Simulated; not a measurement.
# InCu: the effect of target pressure

The system is InCu.

```
In Cu
1.0
     4.17664    0.00000    0.00000
    -2.08832    3.61707    0.00000
     0.00000    0.00000    4.93565
In Cu
2 2
Direct
  0.66667 0.33333 0.75000
  0.33333 0.66667 0.25000
  0.00000 0.00000 0.00000
  0.00000 0.00000 0.50000
```

The cell comes from a database or a generator and needn't be the stable form of this composition.

Alike in all runs:

```yaml
Program: an electronic-structure code
Task: relaxation of cell and atoms
Functional: PBEsol
Potentials_or_basis: built-in PAW
Cutoff: "420 eV (not typed: the program's choice for these potentials)"
k_mesh: 7 × 7 × 6
Occupations: fermi-dirac, width 0.05 eV
Spin: no spin polarisation
```

Each run relaxes the cell or the atoms first.

Problem. One run gave: relaxed volume 17.30 Å³/atom. Which target pressure did it use?
A. 10 GPa
B. 2 GPa
C. 30 GPa
D. 5 GPa
E. 0 GPa

Solution. D.

```tsv
target pressure	relaxed volume (Å³/atom)
0 GPa	18.20
2 GPa	17.81
5 GPa	17.30
10 GPa	16.62
20 GPa	15.59
30 GPa	14.83
```

Caveats: the plane-wave basis is chosen anew once the cell has moved, so the energies of steps on either side of that aren't comparable; the PAW data sets come from PBE, with cores solved anew for the run's functional, which leaves a small shift of forces and pressure; the volume moved by over 15 % (some runs).

Timing: 6 timed runs behind this (PBEsol cell relaxation; inputs of 4 atoms) needed 4.5 to 6.3 s of wall time each (median 4.8 s), on 2 threads of AMD EPYC 9R45 (Zen 5). Launch command: `dft run input.yaml --threads 2 --pin off --max-ram 5632MiB --backend cpu --events-out ev --progress --plain --runs-dir out`. The hosts were shared, and the program was a development build.
